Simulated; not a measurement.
# (KH)3 ring (K3H3): one molecule under many settings

Aim: run (KH)3 ring (K3H3) under a spread of inputs, and see what each costs and gives.

The runs use an electronic-structure code, Gaussian basis; the settings change from run to run.

## (1) The relaxed structure

An earlier r2SCAN-D4 in a triple-zeta def2 set relaxation fixed the geometry.

6 atoms, charge 0, spin multiplicity 1.

Atoms are counted from 1 here; the program's logs count them from 0.

Angles: H2–K1–K3 28.5°, H2–K1–K5 88.5°, H2–K1–H6 117.0°, K3–K1–K5 60.0°, K3–K1–H6 88.5°, K5–K1–H6 28.5°, K1–H2–K3 123.0°, K1–K3–H2 28.5°, K1–K3–H4 88.5°, K1–K3–K5 60.0°, H2–K3–H4 117.0°, H2–K3–K5 88.5°, H4–K3–K5 28.5°, K3–H4–K5 123.0°, K1–K5–K3 60.0°, K1–K5–H4 88.5°, K1–K5–H6 28.5°, K3–K5–H4 28.5° and more.

## (2) r2SCAN/STO-3G

Options: unrestricted orbitals, a grid of angular degree 11, a point charge of 2.00 e beside it, D4 dispersion, the search for lower states set to off.

File in.yaml:

```yaml
crystal:
  periodic: [false, false, false]
  atoms:
    - {symbol: K, position_ang: [1.997700, 1.382382, -0.613546]}
    - {symbol: H, position_ang: [-0.111284, 1.525346, -1.889975]}
    - {symbol: K, position_ang: [-2.112399, 0.189667, -1.334215]}
    - {symbol: H, position_ang: [-1.938355, -1.341757, 0.595026]}
    - {symbol: K, position_ang: [0.114798, -1.572150, 1.947606]}
    - {symbol: H, position_ang: [2.049540, -0.183487, 1.295103]}
basis:
  gaussian: {orbitals: STO-3G, final_grid: {core_spheres: 5, valence_spheres: 4, degree: 11}, point_charges: [{charge: 2.00, position_ang: [5.635, 0.050, 0.229]}]}
magnetization: {spin_polarized: true, initial_magnetization: 0}
hamiltonian: {xc: {name: r2SCAN}, dispersion: d4}
scf: {lower_state_search: off}
output: {forces: true}
```

Command:

```console
$ dft run in.yaml --threads 4 --pin off --events-out ev --progress --plain --max-ram 3916MiB
```

Output, cut to the lines that bear on the results:

```text
Functional definition: r2SCAN
  name "r2SCAN"
  cite "Furness, Kaplan, Ning, Perdew & Sun, J. Phys. Chem. Lett. 11, 8208 (2020) doi:10.1021/acs.jpclett.0c02405"
  cite "Furness, Kaplan, Ning, Perdew & Sun, J. Phys. Chem. Lett. 11, 9248 (2020) doi:10.1021/acs.jpclett.0c03077"
  parent r2scan
[...]
524 factors; integrals over basis functions are off by at most 1.8e-4 eV
[...]
mean field -48517.84845637 eV, -1782.9980441927 hartree, gradient 5.1e-6 eV, S^2 0.000000; 0 other end points of the search recorded, 0 dependent functions left out
[...]
reference -48517.84847286 eV, -1782.9980447987 hartree; 30, 30 occupied and 12, 12 virtual orbitals, 524 factors
Total energy: -48517.89408420 eV, -1782.9997209846 hartree
Atom 0 at     1.997700     1.382382    -0.613546 Å, force    -1.277154    -0.545833     0.226688 eV/Å
Atom 1 at    -0.111284     1.525346    -1.889975 Å, force     0.593127    -0.330129     0.538278 eV/Å
Atom 2 at    -2.112399     0.189667    -1.334215 Å, force     0.625679    -0.150076     0.559072 eV/Å
Atom 3 at    -1.938355    -1.341757     0.595026 Å, force     0.737577     0.302286    -0.045020 eV/Å
Atom 4 at     0.114798    -1.572150     1.947606 Å, force    -0.675875     0.450925    -0.744091 eV/Å
Atom 5 at     2.049540    -0.183487     1.295103 Å, force     0.602351     0.300256    -0.667209 eV/Å
Dipole moment:    -1.009053    -0.328724     0.123565 e Å
Checks for a lower state left out: stability, starts, cluster_reference, orbital_swaps, neighbouring_geometries, increment
```

Run time: 4.1 s. Hardware: 4 threads of Intel Xeon at 2.50GHz, shared host.

Largest force 1.407 eV/Å, dipole 5.13 D, ⟨S²⟩ 0.000.

## (3) PBE0/def2-SVPD

Set apart from the defaults: charge -1, multiplicity 2, a point charge of 1.00 e beside it.

File in.yaml:

```yaml
crystal:
  periodic: [false, false, false]
  atoms:
    - {symbol: K, position_ang: [1.997700, 1.382382, -0.613546]}
    - {symbol: H, position_ang: [-0.111284, 1.525346, -1.889975]}
    - {symbol: K, position_ang: [-2.112399, 0.189667, -1.334215]}
    - {symbol: H, position_ang: [-1.938355, -1.341757, 0.595026]}
    - {symbol: K, position_ang: [0.114798, -1.572150, 1.947606]}
    - {symbol: H, position_ang: [2.049540, -0.183487, 1.295103]}
basis:
  gaussian: {orbitals: def2-SVPD, point_charges: [{charge: 1.00, position_ang: [5.421, 0.775, -0.229]}]}
total_charge: -1
magnetization: {spin_polarized: true, initial_magnetization: 1}
hamiltonian: {xc: {name: PBE0}}
scf: {omitted_lower_state_checks: [starts]}
```

Same command.

Output, cut to the lines that bear on the results:

```text
Functional definition: PBE0
  name "PBE0"
  cite "Adamo & Barone, J. Chem. Phys. 110, 6158 (1999) doi:10.1063/1.478522"
  cite "Perdew, Burke & Ernzerhof, Phys. Rev. Lett. 77, 3865 (1996) doi:10.1103/PhysRevLett.77.3865"
  parent pbe
[...]
1014 factors; integrals over basis functions are off by at most 3.5e-4 eV
[...]
mean field -49007.25325627 eV, -1800.9833388585 hartree, gradient 6.5e-5 eV, S^2 0.751796; 0 other end points of the search recorded, 0 dependent functions left out
reference -49007.25331846 eV, -1800.9833411440 hartree; 31, 30 occupied and 74, 75 virtual orbitals, 1014 factors
Total energy: -49007.25331846 eV, -1800.9833411440 hartree
Checks for a lower state left out: starts
```

Run time: 19 s. Hardware: 4 threads of Intel Xeon at 2.50GHz, shared host.

⟨S²⟩ 0.752.

## (4) r2SCAN0/def2-SVP

in.yaml, as its differences from that of step 3:

```diff
@@ -10,6 +10,3 @@
 basis:
-  gaussian: {orbitals: def2-SVPD, point_charges: [{charge: 1.00, position_ang: [5.421, 0.775, -0.229]}]}
-total_charge: -1
-magnetization: {spin_polarized: true, initial_magnetization: 1}
-hamiltonian: {xc: {name: PBE0}}
-scf: {omitted_lower_state_checks: [starts]}
+  gaussian: {orbitals: def2-SVP}
+hamiltonian: {xc: {name: r2SCAN0}}
```

Launched as before.

Output, cut to the lines that bear on the results:

```text
Functional definition: r2SCAN0
  name "r2SCAN0"
  cite "Bursch, Neugebauer, Ehlert & Grimme, J. Chem. Phys. 156, 134105 (2022) doi:10.1063/5.0086040"
  cite "Furness, Kaplan, Ning, Perdew & Sun, J. Phys. Chem. Lett. 11, 8208 (2020) doi:10.1021/acs.jpclett.0c02405"
  cite "Furness, Kaplan, Ning, Perdew & Sun, J. Phys. Chem. Lett. 11, 9248 (2020) doi:10.1021/acs.jpclett.0c03077"
  parent r2scan
[...]
837 factors; integrals over basis functions are off by at most 5.7e-4 eV
[...]
mean field -49012.95984068 eV, -1801.1930519675 hartree, gradient 4.1e-6 eV, S^2 0.000000; 0 other end points of the search recorded, 0 dependent functions left out
reference -49012.95985380 eV, -1801.1930524498 hartree; 30, 30 occupied and 57, 57 virtual orbitals, 837 factors
Total energy: -49012.95985380 eV, -1801.1930524498 hartree
```

Run time: 14 s. Hardware: 4 threads of Intel Xeon at 2.50GHz, shared host.

## (5) BHLYP/6-31G*

Options: multiplicity 3, D3(BJ) with three-body dispersion, the search for lower states set to light.

in.yaml, as its differences from that of step 4:

```diff
@@ -10,3 +10,5 @@
 basis:
-  gaussian: {orbitals: def2-SVP}
-hamiltonian: {xc: {name: r2SCAN0}}
+  gaussian: {orbitals: "6-31G*"}
+magnetization: {spin_polarized: true, initial_magnetization: 2}
+hamiltonian: {xc: {name: BHLYP}, dispersion: d3bjatm}
+scf: {lower_state_search: light}
```

The command is unchanged.

Output, cut to the lines that bear on the results:

```text
Functional definition: BHLYP
  name "BHLYP"
  cite "Becke, J. Chem. Phys. 98, 1372 (1993) doi:10.1063/1.464304"
  cite "Becke, Phys. Rev. A 38, 3098 (1988) doi:10.1103/PhysRevA.38.3098"
  cite "Lee, Yang & Parr, Phys. Rev. B 37, 785 (1988) doi:10.1103/PhysRevB.37.785"
[...]
1128 factors; integrals over basis functions are off by at most 2.1e-4 eV
[...]
mean field -49016.39855964 eV, -1801.3194225586 hartree, gradient 2.7e-6 eV, S^2 2.034511; 9 other end points of the search recorded, 0 dependent functions left out
reference -49016.39871071 eV, -1801.3194281102 hartree; 31, 29 occupied and 80, 82 virtual orbitals, 1128 factors
Total energy: -49016.62085083 eV, -1801.3275916090 hartree
```

Run time: 2 min. Hardware: 4 threads of Intel Xeon at 2.50GHz, shared host.

⟨S²⟩ 2.035.

## (6) The runs in one table

```csv
level,charge,multiplicity,geometry,functions,energy (eV),time
r2SCAN/STO-3G,0,1,"relaxed, point charge",42,-48517.894,4.1 s
PBE0/def2-SVPD,-1,2,"relaxed, point charge",105,-49007.253,19 s
r2SCAN0/def2-SVP,0,1,relaxed,87,-49012.960,14 s
BHLYP/6-31G*,0,3,relaxed,111,-49016.621,2 min
```

## (7) Outcome

```
quantity                 value
    runs                     4
quickest  r2SCAN/STO-3G, 4.1 s
 slowest   BHLYP/6-31G*, 2 min
```

**Reading.** BHLYP/6-31G* took 29 times as long as r2SCAN/STO-3G. The jobs differ in tasks and options as well as level.
